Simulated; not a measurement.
**ScCu: how the settings move a single-point run**

How sensitive is a single-point run of ScCu to its settings? A reference run comes first, then one run with altered input.

Method: reference: DFT, PBE, all-electron LAPW, scalar-relativistic.

1 further run of the same task is left out (it didn't finish). Runs told in other sessions of the task aren't counted.

**1. The system as given**

Symmetry: Pm-3m, No. 221, cubic system. The conventional cell has a = 3.256 Å, b = 3.256 Å, c = 3.256 Å, α = 90.00°, β = 90.00°, γ = 90.00°. Sc (site symmetry m-3m) is surrounded by 8 Cu at 2.82 Å. Around Cu (site symmetry m-3m) lie 8 Sc at 2.82 Å.

Coordinates:

```cif
data_structure
_symmetry_space_group_name_H-M 'Pm-3m'
_symmetry_Int_Tables_number 221
_cell_length_a 3.2560
_cell_length_b 3.2560
_cell_length_c 3.2560
_cell_angle_alpha 90.000
_cell_angle_beta 90.000
_cell_angle_gamma 90.000
_cell_volume 34.52
loop_
_atom_site_label
_atom_site_type_symbol
_atom_site_symmetry_multiplicity
_atom_site_Wyckoff_symbol
_atom_site_fract_x
_atom_site_fract_y
_atom_site_fract_z
_atom_site_occupancy
Sc1 Sc 1 b 0.50000 0.50000 0.50000 1
Cu1 Cu 1 a 0.00000 0.00000 0.00000 1
```

**2. Reference**

Input file input.yaml:

```yaml
crystal:
  lattice:
    - [3.256, 0.0, 0.0]
    - [0.0, 3.256, 0.0]
    - [0.0, 0.0, 3.256]
  atoms:
    - { symbol: Sc, position: [0.5, 0.5, 0.5] }
    - { symbol: Cu, position: [0.0, 0.0, 0.0] }
kpoints:
  mp_grid: { grid: [9, 9, 9] }
scf:
  occupations: { method: fermi_dirac, width: 0.05 }
hamiltonian:
  xc: pbe
  pseudopotentials: { kind: all_electron, lapw: { basis_error: 0.001 } }
output:
  forces: true
  stress: true
  eigenvalues: true
  populations: true
```

Command:

```console
> dft run input.yaml --threads 1 --pin off --max-ram 2048MiB --backend cpu --events-out ev --progress --plain --runs-dir out
```

From the output:

```text
[...]
Basis set: ecut = 229.49388695547898 eV, 257 PW (Γ), exchange–correlation at level 2
[...]
k-points: 35 of 729
[...]
SCF iter   1: F=—  HF=-65832.828245 eV  |F-HF|=—  |Δ(HF+E_count)|=         —  Δρ=7.08e-2  dr2=2.74e0  ethr=9.13e-3  ⟨swp⟩=2.0  Hψ=4625  notcnv=0
preconditioner: auto → none  [metal: Δε(μ)=0.034 eV  Ē_g=3.642 eV  σ=0.050 eV  W_gap=0.17  n_scr=6 (ndim 8)  ℏωp=23.6 eV  f_vac=0.000  D(μ)=3.87/eV (n_scr^D=56)  sad-step TF]
SCF iter   2: F=—  HF=-65848.928901 eV  |F-HF|=—  |Δ(HF+E_count)|=    1.61e1  Δρ=7.43e-2  dr2=3.57e0  ethr=9.13e-3  ⟨swp⟩=3.0  Hψ=2438  notcnv=0
[...]
SCF iter  10: F=—  HF=-65830.418499 eV  |F-HF|=—  |Δ(HF+E_count)|=   1.20e-6  Δρ=6.04e-6  dr2=2.34e-8  ethr=5.08e-9  ⟨swp⟩=2.0  Hψ=1974  notcnv=0
SCF iter  11: F=-65830.418499 eV  HF=-65830.418499 eV  |F-HF|=1.79e-9  |Δ(HF+E_count)|=   2.53e-8  Δρ=6.25e-7  dr2=2.52e-10  ethr=7.81e-11  ⟨swp⟩=2.2  Hψ=1982  notcnv=0
[...]
SCF converged after 11 iterations
Free energy (F): -65830.418499 eV
[...]
E sigma→0 (E₀):  -65830.410997 eV
[...]
Fermi energy:    12.727865 eV
[...]
  P = ⅓ Tr σ = 0.2896 GPa (2.896 kbar)
[...]
```

It took 4.9 s on 1 thread of Intel Xeon 6975P-C (Granite Rapids), shared host; peak memory 0.33 GiB.

**3. Changed: symmetry.detect false, occupations.method tetrahedron, xc r2scan, width left out**

input.yaml: that of step 2 with these lines changed.

```diff
@@ -8,2 +8,3 @@
     - { symbol: Cu, position: [0.0, 0.0, 0.0] }
+  symmetry: { detect: false }
 kpoints:
@@ -11,5 +12,5 @@
 scf:
-  occupations: { method: fermi_dirac, width: 0.05 }
+  occupations: { method: tetrahedron }
 hamiltonian:
-  xc: pbe
+  xc: r2scan
   pseudopotentials: { kind: all_electron, lapw: { basis_error: 0.001 } }
```

Command:

```console
> dft run input.yaml --threads 1 --pin off --max-ram 2048MiB --backend cpu --events-out ev --progress --plain --runs-dir out
```

The log of the run, shortened:

```text
Warning: output.forces, output.stress, relax.cell or npt_langevin: where a Kohn–Sham band that disperses or a degenerate level is filled in part under the method tetrahedron, the forces or the stress that this run publishes need not agree with its energy (scf.occupations.method in the [...]
Sc: projections on atomic orbitals take those of the free atom 1s2 2s2 2p6 3s2 3p6 3d1 4s2, of charge +0.00 (hamiltonian.pseudopotentials.projection_atoms)
Cu: projections on atomic orbitals take those of the free atom 1s2 2s2 2p6 3s2 3p6 3d10 4s1, of charge +0.00 (hamiltonian.pseudopotentials.projection_atoms)
LAPW: plane waves up to 7.761 Å⁻¹, error target 1.0e-3 eV per atom; small_component_spin mean_spin; Sc in spheres of 1.400 Å, 11 of its electrons in bands, Dirac shells []; Cu in spheres of 1.420 Å, 19 of its electrons in bands, Dirac shells []
[...]
Pseudopotentials: kind: all_electron
Pseudopotential: Sc, LAPW, valence charge 11, Koelling and Harmon's equation, gaussian nucleus
Pseudopotential: Cu, LAPW, valence charge 19, Koelling and Harmon's equation, gaussian nucleus
Functional definition: r2SCAN
[...]
davidson cushion auto → on  (no smearing: the cushion is to keep the highest requested band from converging to the state above it; pin scf.eigensolver.cushion to override)
Crystal: 2 atoms, lattice volume = 34.519 Å³
Basis set: ecut = 229.49388695547898 eV, 257 PW (Γ), exchange–correlation at level 3
Bands: 19, of which v1, the nominal top of the filled ones, is band 15 counted from 1 (14 counted from 0)
Symmetry: 1 space group operations
k-points: 365 of 729 (time reversal used)
[...]
SCF iter   1: F=—  HF=-65844.512897 eV  |F-HF|=—  |Δ(HF+E_count)|=         —  Δρ=4.21e-2  dr2=7.05e-1  dr2_τ=7.57e0  ethr=2.35e-3  ⟨swp⟩=2.0  Hψ=48193  notcnv=0
[...]
the basis was enlarged: its passes take 1.8 MiB over the memory plan, 1 of 1 planned eigensolver slots
[...]
SCF iter  10: F=-65843.171048 eV  HF=-65843.171048 eV  |F-HF|=1.15e-9  |Δ(HF+E_count)|=   2.82e-6  Δρ=1.70e-6  dr2=4.42e-10  dr2_τ=4.79e-9  ethr=8.93e-9  ⟨swp⟩=3.0  Hψ=24363  notcnv=0
[...]
SCF converged after 10 iterations
Stability not checked: this state was not tested for a lower state beside it, because cold or Methfessel-Paxton smearing, or corrected tetrahedra, fill the levels in a way that the test cannot read (fill_not_monotonic; see scf.lower_state_search)
Free energy (F): -65843.171048 eV
[...]
E sigma→0 (E₀):  -65843.171048 eV
Entropy (-TS):   -0.000605 eV (-0.302 meV/atom)
Fermi energy:    12.698138 eV
[...]
--- Forces (eV/Å), atoms counted from 1 ---
  atom   1  Sc    -0.00000000     0.00000000    -0.00000000
  atom   2  Cu     0.00000000    -0.00000000     0.00000000
[...]
--- Stress (GPa, compression-positive) ---
       -1.617838       0.000002      -0.000001
        0.000002      -1.617837       0.000004
       -0.000001       0.000004      -1.617852
  P = ⅓ Tr σ = -1.6178 GPa (-16.178 kbar)
--- Band table (eV; the first three rows and the last of 365) ---
  k-point 0: bands = ["-104.0960", "-59.8968", "-59.8968", "-59.8968", "-39.1315", "-16.6526", "-16.6526", "-16.6526", "5.2443", "8.7986", "8.7986", "9.7025", "9.7025", "9.7025", "13.4619", "13.4619", "16.1471", "16.1471", "16.1471"]
[...]
--- Löwdin populations: 2 sites ---
  site symbol       q [e]
     0     Sc     20.8778
     1     Cu     28.7735
  spilling = 0.006974 (of n_electrons = 50.000000)
```

It took 55 s on 1 thread of Intel Xeon 6975P-C (Granite Rapids), shared host; peak memory 0.82 GiB.

A change of functional puts the total energy on another scale; the pressure goes from 0.3 to -1.6 GPa. The smearing changed too. Cost: 10 SCF cycles against 11, 55 s against 4.9 s.

**4. Comparison**

| run | ending | energy change | pressure (GPa) | gap (eV) | force (eV/Å) | cycles | time |
| --- | --- | --- | --- | --- | --- | --- | --- |
| reference | converged | - | 0.3 | 0.00 | 0.00 | 11 | 4.9 s |
| 1: symmetry.detect false, occupations.method tetrahedron, xc r2scan, width left out | converged | not comparable | -1.6 | 0.00 | 0.00 | 10 | 55 s |

Residual by cycle in the longest SCF loop of each run; runs are numbered as in the table. The quantity is the density residual dr2, in eV.

| cycle | reference | run 1 |
| --- | --- | --- |
| 1 | 2.74 | 0.705 |
| 2 | 3.57 | 1.96 |
| 3 | 1.98 | 0.361 |
| 4 | 0.0847 | 0.196 |
| 5 | 0.00183 | 0.0675 |
| 6 | 2.7e-4 | 0.0182 |
| 7 | 2.3e-4 | 0.00149 |
| 8 | 3.0e-5 | 8.2e-5 |
| 9 | 1.5e-6 | 2.7e-6 |
| 10 | 2.3e-8 | 4.4e-10 |
| 11 | 2.5e-10 | - |

Total energies don't compare across a change of functional; the pressure goes from 0.3 to -1.6 GPa. The smearing changed too. Cost: 10 SCF cycles against 11, 55 s against 4.9 s.
